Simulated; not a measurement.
**AlB₂H₅O: one molecule under many settings**

How do the results and run time of AlB₂H₅O respond when the settings are drawn wide?

Computed with an electronic-structure code, Gaussian basis. Level: the settings change from run to run.

## (1) The geometry

An earlier PBE0-D4 in a triple-zeta def2 set relaxation fixed the geometry.

9 atoms, charge 0, spin multiplicity 1.

Atoms are counted from 1 here; the program's logs count them from 0.

Bond lengths: B1–B2 1.674 Å, B1–H5 1.200 Å, B1–H6 1.201 Å, B2–O3 1.342 Å, B2–H7 1.218 Å, O3–Al4 1.683 Å, Al4–H8 1.577 Å, Al4–H9 1.577 Å. Angles: B2–B1–H5 122.1°, B2–B1–H6 122.1°, H5–B1–H6 115.7°, B1–B2–O3 125.8°, B1–B2–H7 116.6°, O3–B2–H7 117.6°, B2–O3–Al4 177.5°, O3–Al4–H8 117.2°, O3–Al4–H9 117.2°, H8–Al4–H9 125.6°.

## (2) wB97M-V/cc-pVDZ

Options: a point charge of 1.00 e beside it, relativity set to scalar.

in.yaml

```yaml
crystal:
  periodic: [false, false, false]
  atoms:
    - {symbol: B, position_ang: [-1.005165, 1.769699, -0.112507]}
    - {symbol: B, position_ang: [0.381238, 0.848403, 0.068104]}
    - {symbol: O, position_ang: [0.440553, -0.491870, 0.047324]}
    - {symbol: Al, position_ang: [0.586139, -2.168223, 0.037333]}
    - {symbol: H, position_ang: [-1.364392, 2.178525, -1.182559]}
    - {symbol: H, position_ang: [-1.655431, 2.133873, 0.828661]}
    - {symbol: H, position_ang: [1.423590, 1.457255, 0.232726]}
    - {symbol: H, position_ang: [0.843364, -2.861144, -1.355545]}
    - {symbol: H, position_ang: [0.438602, -2.912818, 1.419464]}
basis:
  gaussian: {orbitals: cc-pVDZ, point_charges: [{charge: 1.00, position_ang: [5.723, -0.801, -0.123]}]}
hamiltonian: {xc: {name: wB97M-V}, pseudopotentials: {relativity: scalar}}
```

Command:

```
> dft run in.yaml --threads 2 --pin off --events-out ev --progress --plain --max-ram 4352MiB
```

Standard output, shortened:

```text
Functional definition: wB97M-V
  name "wB97M-V"
  cite "Mardirossian & Head-Gordon, J. Chem. Phys. 144, 214110 (2016) doi:10.1063/1.4952647"
  cite "Becke, J. Chem. Phys. 107, 8554 (1997) doi:10.1063/1.475007"
  cite "Vydrov & Van Voorhis, J. Chem. Phys. 133, 244103 (2010) doi:10.1063/1.3521275"
  # Of w^i u^j: cxij and so on, Table III.
[...]
  gx(w, u) = 1 - cx + cx01*u + cx10*w
  gss(w, u) = css00 + css04*u^4 + css10*w + css20*w^2 + css43*w^4*u^3
  gos(w, u) = cos00 + cos10*w + (cos20 + cos21*u)*w^2 + (cos60 + cos61*u)*w^6
[...]
      + integral(e_c_pw_mod_opposite_spin*gos(b97_w_opposite, b97_u_opposite)) + vv10(b, c)
997 factors; their error is unknown
281 factors; integrals over basis functions are off by at most 1.1e-5 eV
[...]
mean field -10088.77461564 eV, -370.7556287078 hartree, gradient 2.6e-5 eV, S^2 0.000000; 0 other end points of the search recorded, 0 dependent functions left out
reference -10088.77467285 eV, -370.7556308103 hartree; 18, 18 occupied and 67, 67 virtual orbitals, 997 factors
Total energy: -10088.77467285 eV, -370.7556308103 hartree
Relativity: scalar
```

It took 5.5 s on 2 threads of Arm Neoverse V1, shared host.

## (3) rPW86-PBE/cc-pVTZ-DK

Set apart from the defaults: charge -1, multiplicity 2, the search for lower states set to light.

Edit in.yaml of step 2 so:

```diff
@@ -13,3 +13,7 @@
 basis:
-  gaussian: {orbitals: cc-pVDZ, point_charges: [{charge: 1.00, position_ang: [5.723, -0.801, -0.123]}]}
-hamiltonian: {xc: {name: wB97M-V}, pseudopotentials: {relativity: scalar}}
+  gaussian: {orbitals: cc-pVTZ-DK}
+total_charge: -1
+magnetization: {spin_polarized: true, initial_magnetization: 1}
+hamiltonian: {xc: {name: rPW86-PBE}}
+scf: {lower_state_search: light}
+output: {forces: true}
```

The command is unchanged.

Standard output, shortened:

```text
Functional definition: rPW86-PBE
  name "rPW86-PBE"
  cite "Murray, Lee & Langreth, J. Chem. Theory Comput. 5, 2754 (2009) doi:10.1021/ct900365q"
  cite "Perdew, Burke & Ernzerhof, Phys. Rev. Lett. 77, 3865 (1996) doi:10.1103/PhysRevLett.77.3865"
  parent pbe
[...]
1163 factors; their error is unknown
[...]
mean field -10109.58666650 eV, -371.5204574699 hartree, gradient 1.9e-5 eV, S^2 0.754254; 4 other end points of the search recorded, 0 dependent functions left out
[...]
reference -10109.58680305 eV, -371.5204624882 hartree; 19, 18 occupied and 175, 176 virtual orbitals, 1163 factors
Total energy: -10109.58680305 eV, -371.5204624882 hartree
Relativity: scalar
Atom 0 at    -1.005165     1.769699    -0.112507 Å, force    -0.042315    -0.186034    -0.010077 eV/Å
Atom 1 at     0.381238     0.848403     0.068104 Å, force    -0.613614     0.605569    -0.075462 eV/Å
Atom 2 at     0.440553    -0.491870     0.047324 Å, force     0.579078     0.509437     0.091549 eV/Å
Atom 3 at     0.586139    -2.168223     0.037333 Å, force    -0.439025    -0.886351    -0.080168 eV/Å
Atom 4 at    -1.364392     2.178525    -1.182559 Å, force    -0.050337     0.173394    -0.210497 eV/Å
Atom 5 at    -1.655431     2.133873     0.828661 Å, force    -0.108736     0.164455     0.194559 eV/Å
Atom 6 at     1.423590     1.457255     0.232726 Å, force     0.360545    -0.028765     0.051246 eV/Å
Atom 7 at     0.843364    -2.861144    -1.355545 Å, force     0.185921    -0.172015    -0.178252 eV/Å
Atom 8 at     0.438602    -2.912818     1.419464 Å, force     0.128483    -0.179690     0.217101 eV/Å
Dipole moment:     0.510786    -0.494135     0.063189 e Å
```

Run time: 26 s. Hardware: 2 threads of Arm Neoverse V1, shared host.

Largest force 0.992 eV/Å, ⟨S²⟩ 0.754.

## (4) wB97/cc-pVDZ

Edit in.yaml of step 3 so:

```diff
@@ -13,7 +13,4 @@
 basis:
-  gaussian: {orbitals: cc-pVTZ-DK}
-total_charge: -1
-magnetization: {spin_polarized: true, initial_magnetization: 1}
-hamiltonian: {xc: {name: rPW86-PBE}}
-scf: {lower_state_search: light}
+  gaussian: {orbitals: cc-pVDZ}
+hamiltonian: {xc: {name: wB97}}
 output: {forces: true}
```

Launched as before.

Standard output, shortened:

```text
Functional definition: wB97
  name "wB97"
  cite "Chai & Head-Gordon, J. Chem. Phys. 128, 084106 (2008) doi:10.1063/1.2834918"
  cite "Becke, J. Chem. Phys. 107, 8554 (1997) doi:10.1063/1.475007"
[...]
  # The coefficients of nought are those of the uniform gas.
[...]
      + integral(e_c_pw_opposite_spin*poly(b97_u_opposite, 1, cos1, cos2, cos3, cos4))
986 factors; their error is unknown
374 factors; integrals over basis functions are off by at most 2.7e-5 eV
[...]
mean field -10077.59166547 eV, -370.3446628689 hartree, gradient 3.6e-5 eV, S^2 0.000000; 0 other end points of the search recorded, 0 dependent functions left out
[...]
reference -10077.59165273 eV, -370.3446624008 hartree; 18, 18 occupied and 67, 67 virtual orbitals, 986 factors
Total energy: -10077.59165273 eV, -370.3446624008 hartree
Atom 0 at    -1.005165     1.769699    -0.112507 Å, force    -0.069523     0.004402    -0.009836 eV/Å
Atom 1 at     0.381238     0.848403     0.068104 Å, force     0.096352     0.625171     0.027617 eV/Å
Atom 2 at     0.440553    -0.491870     0.047324 Å, force    -0.097847     0.433140    -0.008243 eV/Å
Atom 3 at     0.586139    -2.168223     0.037333 Å, force     0.120102    -1.303190    -0.007173 eV/Å
Atom 4 at    -1.364392     2.178525    -1.182559 Å, force    -0.088603     0.096395    -0.286450 eV/Å
Atom 5 at    -1.655431     2.133873     0.828661 Å, force    -0.166713     0.084430     0.253095 eV/Å
Atom 6 at     1.423590     1.457255     0.232726 Å, force     0.207258     0.095542     0.031896 eV/Å
Atom 7 at     0.843364    -2.861144    -1.355545 Å, force     0.003627    -0.017325    -0.029304 eV/Å
Atom 8 at     0.438602    -2.912818     1.419464 Å, force    -0.004654    -0.018563     0.028399 eV/Å
Dipole moment:     0.011640    -0.224446    -0.002598 e Å
```

It took 4.1 s on 2 threads of Arm Neoverse V1, shared host.

Largest force 1.309 eV/Å, dipole 1.08 D.

## (5) B97/def2-TZVPP

This run has unrestricted orbitals, atoms shaken by 0.08 Å, a grid of angular degree 11, relativity set to none.

in.yaml

```yaml
crystal:
  periodic: [false, false, false]
  atoms:
    - {symbol: B, position_ang: [-1.099782, 1.678105, -0.167134]}
    - {symbol: B, position_ang: [0.333235, 0.895933, 0.100174]}
    - {symbol: O, position_ang: [0.466679, -0.547077, 0.093480]}
    - {symbol: Al, position_ang: [0.576098, -2.169993, 0.004261]}
    - {symbol: H, position_ang: [-1.351033, 2.180299, -1.134053]}
    - {symbol: H, position_ang: [-1.515563, 2.163971, 0.731851]}
    - {symbol: H, position_ang: [1.389140, 1.661647, 0.395657]}
    - {symbol: H, position_ang: [0.729472, -3.005088, -1.230931]}
    - {symbol: H, position_ang: [0.392933, -2.823172, 1.484854]}
basis:
  gaussian: {orbitals: def2-TZVPP, final_grid: {core_spheres: 5, valence_spheres: 4, degree: 11}}
magnetization: {spin_polarized: true, initial_magnetization: 0}
hamiltonian: {xc: {name: B97}, pseudopotentials: {relativity: none}}
```

Same command.

Standard output, shortened:

```text
Functional definition: B97
  name "B97"
  cite "Becke, J. Chem. Phys. 107, 8554 (1997) doi:10.1063/1.475007"
[...]
      + integral(e_c_pw_opposite_spin*poly(b97_u_opposite, cos0, cos1, cos2))
1072 factors; their error is unknown
[...]
mean field -10077.56287229 eV, -370.3436047391 hartree, gradient 3.6e-5 eV, S^2 0.000000; 0 other end points of the search recorded, 0 dependent functions left out
reference -10077.56291855 eV, -370.3436064393 hartree; 18, 18 occupied and 187, 187 virtual orbitals, 1072 factors
Total energy: -10077.56291855 eV, -370.3436064393 hartree
```

It took 4 s on 2 threads of Arm Neoverse V1, shared host.

⟨S²⟩ 0.000.

## (6) B2PLYP/def2-mTZVPP

in.yaml

```yaml
crystal:
  periodic: [false, false, false]
  atoms:
    - {symbol: B, position_ang: [-1.005165, 1.769699, -0.112507]}
    - {symbol: B, position_ang: [0.381238, 0.848403, 0.068104]}
    - {symbol: O, position_ang: [0.440553, -0.491870, 0.047324]}
    - {symbol: Al, position_ang: [0.586139, -2.168223, 0.037333]}
    - {symbol: H, position_ang: [-1.364392, 2.178525, -1.182559]}
    - {symbol: H, position_ang: [-1.655431, 2.133873, 0.828661]}
    - {symbol: H, position_ang: [1.423590, 1.457255, 0.232726]}
    - {symbol: H, position_ang: [0.843364, -2.861144, -1.355545]}
    - {symbol: H, position_ang: [0.438602, -2.912818, 1.419464]}
basis:
  gaussian: {orbitals: def2-mTZVPP}
hamiltonian: {xc: {name: B2PLYP}}
```

Launched as before.

Standard output, shortened:

```text
Functional definition: B2PLYP
  name "B2PLYP"
  cite "Grimme, J. Chem. Phys. 124, 034108 (2006) doi:10.1063/1.2148954"
  cite "Becke, Phys. Rev. A 38, 3098 (1988) doi:10.1103/PhysRevA.38.3098"
  cite "Lee, Yang & Parr, Phys. Rev. B 37, 785 (1988) doi:10.1103/PhysRevB.37.785"
[...]
1000 factors; integrals over basis functions are off by at most 1.3e-3 eV
[...]
mean field -10069.50383769 eV, -370.0474406804 hartree, gradient 7.5e-6 eV, S^2 0.000000; 0 other end points of the search recorded, 0 dependent functions left out
8 core orbitals not correlated: weight in the atoms' cores, before any rotation towards them, 1.000 or more for the frozen orbitals, at most 0.000 for the correlated occupied ones
reference -10069.50404166 eV, -370.0474481759 hartree; 10, 10 occupied and 91, 91 virtual orbitals, 1000 factors
second order -14.42070873 eV of doubles, -0.00000000 eV of singles
Total energy: -10073.39763301 eV, -370.1905350191 hartree
```

Wall time 2.2 s (2 threads of Arm Neoverse V1, shared host).

## (7) revPBE0/cc-pVDZ

Options: multiplicity 3, coordinates scaled by 1.25, density fitting with cc-pVTZ-jkfit.

in.yaml

```yaml
crystal:
  periodic: [false, false, false]
  atoms:
    - {symbol: B, position_ang: [-1.256456, 2.212124, -0.140634]}
    - {symbol: B, position_ang: [0.476548, 1.060504, 0.085130]}
    - {symbol: O, position_ang: [0.550692, -0.614838, 0.059154]}
    - {symbol: Al, position_ang: [0.732674, -2.710279, 0.046666]}
    - {symbol: H, position_ang: [-1.705490, 2.723156, -1.478198]}
    - {symbol: H, position_ang: [-2.069289, 2.667341, 1.035826]}
    - {symbol: H, position_ang: [1.779488, 1.821568, 0.290908]}
    - {symbol: H, position_ang: [1.054205, -3.576430, -1.694431]}
    - {symbol: H, position_ang: [0.548253, -3.641023, 1.774330]}
basis:
  gaussian: {orbitals: cc-pVDZ, fitting: {mean_field: cc-pVTZ-jkfit}}
magnetization: {spin_polarized: true, initial_magnetization: 2}
hamiltonian: {xc: {name: revPBE0}}
```

Same command.

Standard output, shortened:

```text
Functional definition: revPBE0
  name "revPBE0"
  cite "Zhang & Yang, Phys. Rev. Lett. 80, 890 (1998) doi:10.1103/PhysRevLett.80.890"
  cite "Adamo & Barone, J. Chem. Phys. 110, 6158 (1999) doi:10.1063/1.478522"
  cite "Perdew, Burke & Ernzerhof, Phys. Rev. Lett. 77, 3865 (1996) doi:10.1103/PhysRevLett.77.3865"
[...]
508 factors; integrals over basis functions are off by at most 1.2e-1 eV
[...]
mean field -10066.15555543 eV, -369.9243935768 hartree, gradient 3.0e-5 eV, S^2 2.012944; 6 other end points of the search recorded, 0 dependent functions left out
reference -10066.15560357 eV, -369.9243953460 hartree; 19, 17 occupied and 66, 68 virtual orbitals, 508 factors
Total energy: -10066.15560357 eV, -369.9243953460 hartree
```

Run time: 4.1 s. Hardware: 2 threads of Arm Neoverse V1, shared host.

⟨S²⟩ 2.013.

## (8) LC-wPBE/6-31G*

Set apart from the defaults: atoms shaken by 0.15 Å, the search for lower states set to off.

in.yaml

```yaml
crystal:
  periodic: [false, false, false]
  atoms:
    - {symbol: B, position_ang: [-0.912403, 1.754087, -0.199185]}
    - {symbol: B, position_ang: [0.628885, 0.881051, -0.042513]}
    - {symbol: O, position_ang: [0.370748, -0.505261, -0.028822]}
    - {symbol: Al, position_ang: [0.358502, -2.067122, 0.054820]}
    - {symbol: H, position_ang: [-1.099111, 1.917718, -1.325264]}
    - {symbol: H, position_ang: [-1.627583, 2.038079, 1.081591]}
    - {symbol: H, position_ang: [1.396465, 1.467342, 0.405081]}
    - {symbol: H, position_ang: [0.484922, -2.702270, -1.129051]}
    - {symbol: H, position_ang: [0.444917, -2.984503, 1.249793]}
basis:
  gaussian: {orbitals: "6-31G*"}
hamiltonian: {xc: {name: LC-wPBE}}
scf: {lower_state_search: off}
output: {forces: true}
```

Same command.

Standard output, shortened:

```text
Functional definition: LC-wPBE
  name "LC-wPBE"
  cite "Vydrov & Scuseria, J. Chem. Phys. 125, 234109 (2006) doi:10.1063/1.2409292"
  cite "Heyd & Scuseria, J. Chem. Phys. 120, 7274 (2004) doi:10.1063/1.1668634"
  cite "Ernzerhof & Perdew, J. Chem. Phys. 109, 3313 (1998) doi:10.1063/1.476928"
  cite "Perdew, Burke & Ernzerhof, Phys. Rev. Lett. 77, 3865 (1996) doi:10.1103/PhysRevLett.77.3865"
  parent pbe
[...]
849 factors; their error is unknown
301 factors; integrals over basis functions are off by at most 2.0e-5 eV
[...]
mean field -10070.50861075 eV, -370.0843654093 hartree, gradient 4.7e-6 eV, S^2 0.000000; 0 other end points of the search recorded, 0 dependent functions left out
[...]
reference -10070.50861076 eV, -370.0843654096 hartree; 18, 18 occupied and 56, 56 virtual orbitals, 849 factors
Total energy: -10070.50861076 eV, -370.0843654096 hartree
Atom 0 at    -0.912403     1.754087    -0.199185 Å, force     1.041539    -0.758657     3.503496 eV/Å
Atom 1 at     0.628885     0.881051    -0.042513 Å, force    -7.179403    -2.831324    -0.032932 eV/Å
Atom 2 at     0.370748    -0.505261    -0.028822 Å, force     1.494144     7.286501    -0.155173 eV/Å
Atom 3 at     0.358502    -2.067122     0.054820 Å, force    -0.072485    -2.659600     3.315339 eV/Å
Atom 4 at    -1.099111     1.917718    -1.325264 Å, force    -1.474758     0.826846    -0.992822 eV/Å
Atom 5 at    -1.627583     2.038079     1.081591 Å, force     1.451395    -0.534147    -3.525877 eV/Å
Atom 6 at     1.396465     1.467342     0.405081 Å, force     4.594346     1.567093     1.357430 eV/Å
Atom 7 at     0.484922    -2.702270    -1.129051 Å, force     0.301873    -2.504471    -4.902569 eV/Å
Atom 8 at     0.444917    -2.984503     1.249793 Å, force    -0.156652    -0.392241     1.433109 eV/Å
Dipole moment:     0.065612     0.048147    -0.059374 e Å
Checks for a lower state left out: stability, starts, cluster_reference, orbital_swaps, neighbouring_geometries, increment
```

Wall time 1.2 s (2 threads of Arm Neoverse V1, shared host).

Largest force 7.718 eV/Å, dipole 0.48 D.

## (9) B3LYP/ANO-RCC-VTZP

in.yaml

```yaml
crystal:
  periodic: [false, false, false]
  atoms:
    - {symbol: B, position_ang: [-1.005165, 1.769699, -0.112507]}
    - {symbol: B, position_ang: [0.381238, 0.848403, 0.068104]}
    - {symbol: O, position_ang: [0.440553, -0.491870, 0.047324]}
    - {symbol: Al, position_ang: [0.586139, -2.168223, 0.037333]}
    - {symbol: H, position_ang: [-1.364392, 2.178525, -1.182559]}
    - {symbol: H, position_ang: [-1.655431, 2.133873, 0.828661]}
    - {symbol: H, position_ang: [1.423590, 1.457255, 0.232726]}
    - {symbol: H, position_ang: [0.843364, -2.861144, -1.355545]}
    - {symbol: H, position_ang: [0.438602, -2.912818, 1.419464]}
basis:
  gaussian: {orbitals: ANO-RCC-VTZP}
hamiltonian: {xc: {name: B3LYP}}
output: {forces: true}
```

Launched as before.

Standard output, shortened:

```text
Functional definition: B3LYP
  name "B3LYP"
  cite "Stephens, Devlin, Chabalowski & Frisch, J. Phys. Chem. 98, 11623 (1994) doi:10.1021/j100096a001"
  cite "Becke, Phys. Rev. A 38, 3098 (1988) doi:10.1103/PhysRevA.38.3098"
  cite "Lee, Yang & Parr, Phys. Rev. B 37, 785 (1988) doi:10.1103/PhysRevB.37.785"
  cite "Vosko, Wilk & Nusair, Can. J. Phys. 58, 1200 (1980) doi:10.1139/p80-159"
[...]
1431 factors; their error is unknown
[...]
mean field -10095.51899862 eV, -371.0034802107 hartree, gradient 1.0e-5 eV, S^2 0.000000; 0 other end points of the search recorded, 0 dependent functions left out
[...]
reference -10095.51933177 eV, -371.0034924537 hartree; 18, 18 occupied and 176, 176 virtual orbitals, 1431 factors
Total energy: -10095.51933177 eV, -371.0034924537 hartree
Relativity: scalar
Atom 0 at    -1.005165     1.769699    -0.112507 Å, force    -0.090163     0.086551    -0.011030 eV/Å
Atom 1 at     0.381238     0.848403     0.068104 Å, force     0.077613     0.172236     0.015116 eV/Å
Atom 2 at     0.440553    -0.491870     0.047324 Å, force    -0.016119     0.165751     0.001333 eV/Å
Atom 3 at     0.586139    -2.168223     0.037333 Å, force     0.040160    -0.364699    -0.001430 eV/Å
Atom 4 at    -1.364392     2.178525    -1.182559 Å, force     0.029864    -0.040938     0.112282 eV/Å
Atom 5 at    -1.655431     2.133873     0.828661 Å, force     0.060709    -0.036111    -0.101222 eV/Å
Atom 6 at     1.423590     1.457255     0.232726 Å, force    -0.091787    -0.060017    -0.014921 eV/Å
Atom 7 at     0.843364    -2.861144    -1.355545 Å, force    -0.019127     0.036915     0.095405 eV/Å
Atom 8 at     0.438602    -2.912818     1.419464 Å, force     0.008850     0.040312    -0.095533 eV/Å
Dipole moment:     0.012720    -0.203453    -0.002079 e Å
```

It took 11 s on 2 threads of Arm Neoverse V1, shared host; peak memory 0.58 GiB.

Largest force 0.367 eV/Å, dipole 0.98 D.

## (10) wB97X-V/def2-SVPD

This run has finite nuclei, the search for lower states set to off.

Edit in.yaml of step 9 so:

```diff
@@ -13,4 +13,5 @@
 basis:
-  gaussian: {orbitals: ANO-RCC-VTZP}
-hamiltonian: {xc: {name: B3LYP}}
+  gaussian: {orbitals: def2-SVPD, nuclear_model: gaussian}
+hamiltonian: {xc: {name: wB97X-V}}
+scf: {lower_state_search: off}
 output: {forces: true}
```

Same command.

Standard output, shortened:

```text
Functional definition: wB97X-V
  name "wB97X-V"
  cite "Mardirossian & Head-Gordon, Phys. Chem. Chem. Phys. 16, 9904 (2014) doi:10.1039/C3CP54374A"
  cite "Becke, J. Chem. Phys. 107, 8554 (1997) doi:10.1063/1.475007"
  cite "Vydrov & Van Voorhis, J. Chem. Phys. 133, 244103 (2010) doi:10.1063/1.3521275"
[...]
      + integral(e_c_pw_opposite_spin*poly(b97_u_opposite, cos0, cos1)) + vv10(b, c)
[...]
1061 factors; their error is unknown
461 factors; integrals over basis functions are off by at most 1.2e-5 eV
[...]
mean field -10072.13271683 eV, -370.1440502069 hartree, gradient 2.6e-6 eV, S^2 0.000000; 0 other end points of the search recorded, 0 dependent functions left out
[...]
reference -10072.13271415 eV, -370.1440501084 hartree; 18, 18 occupied and 109, 109 virtual orbitals, 1061 factors
Total energy: -10072.13271415 eV, -370.1440501084 hartree
Atom 0 at    -1.005165     1.769699    -0.112507 Å, force    -0.153220     0.093454    -0.020104 eV/Å
Atom 1 at     0.381238     0.848403     0.068104 Å, force     0.161392     0.154091     0.026237 eV/Å
Atom 2 at     0.440553    -0.491870     0.047324 Å, force    -0.075663     0.342654    -0.004122 eV/Å
Atom 3 at     0.586139    -2.168223     0.037333 Å, force     0.076721    -0.792599    -0.004629 eV/Å
Atom 4 at    -1.364392     2.178525    -1.182559 Å, force    -0.067471     0.069511    -0.235680 eV/Å
Atom 5 at    -1.655431     2.133873     0.828661 Å, force    -0.131885     0.059654     0.209326 eV/Å
Atom 6 at     1.423590     1.457255     0.232726 Å, force     0.189185     0.097930     0.029323 eV/Å
Atom 7 at     0.843364    -2.861144    -1.355545 Å, force     0.001052    -0.012225    -0.004567 eV/Å
Atom 8 at     0.438602    -2.912818     1.419464 Å, force    -0.000111    -0.012470     0.004217 eV/Å
Dipole moment:     0.012484    -0.206302    -0.002141 e Å
Checks for a lower state left out: stability, starts, cluster_reference, orbital_swaps, neighbouring_geometries, increment
```

Run time: 6.5 s. Hardware: 2 threads of Arm Neoverse V1, shared host.

Largest force 0.796 eV/Å, dipole 0.99 D.

## (11) The runs in one table

```
               level  charge  multiplicity               geometry  functions  energy (eV)   time
     wB97M-V/cc-pVDZ       0             1  relaxed, point charge         85   -10088.775  5.5 s
rPW86-PBE/cc-pVTZ-DK      -1             2                relaxed        194   -10109.587   26 s
        wB97/cc-pVDZ       0             1                relaxed         85   -10077.592  4.1 s
      B97/def2-TZVPP       0             1                 shaken        205   -10077.563    4 s
  B2PLYP/def2-mTZVPP       0             1                relaxed        109   -10073.398  2.2 s
     revPBE0/cc-pVDZ       0             3                 scaled         85   -10066.156  4.1 s
      LC-wPBE/6-31G*       0             1                 shaken         74   -10070.509  1.2 s
  B3LYP/ANO-RCC-VTZP       0             1                relaxed        194   -10095.519   11 s
   wB97X-V/def2-SVPD       0             1                relaxed        127   -10072.133  6.5 s
```

## (12) What came out

| quantity | value |
| --- | --- |
| runs | 9 |
| quickest | LC-wPBE/6-31G*, 1.2 s |
| slowest | rPW86-PBE/cc-pVTZ-DK, 26 s |
| spread of total energies, same state and geometry | 23.4 eV |
| dipole, same state and geometry | 0.98 to 1.08 D |

**Reading.** rPW86-PBE/cc-pVTZ-DK took 21 times as long as LC-wPBE/6-31G*. The jobs differ in tasks and options as well as level. The totals spread over 23 eV; they can't be compared across methods or bases. Some of these runs are scalar-relativistic and others not, which shifts the totals of all-electron atoms past neon by eV; core potentials, where a basis has them, take the core out of the total altogether. At the PBE0-D4/def2-TZVP geometry and in the same state, runs without warnings or point charges leave forces up to 1.31 eV/Å (wB97/cc-pVDZ), against 7.7 eV/Å where the atoms were moved. At that geometry and state the dipole changes by 10 % between the lowest and highest value.
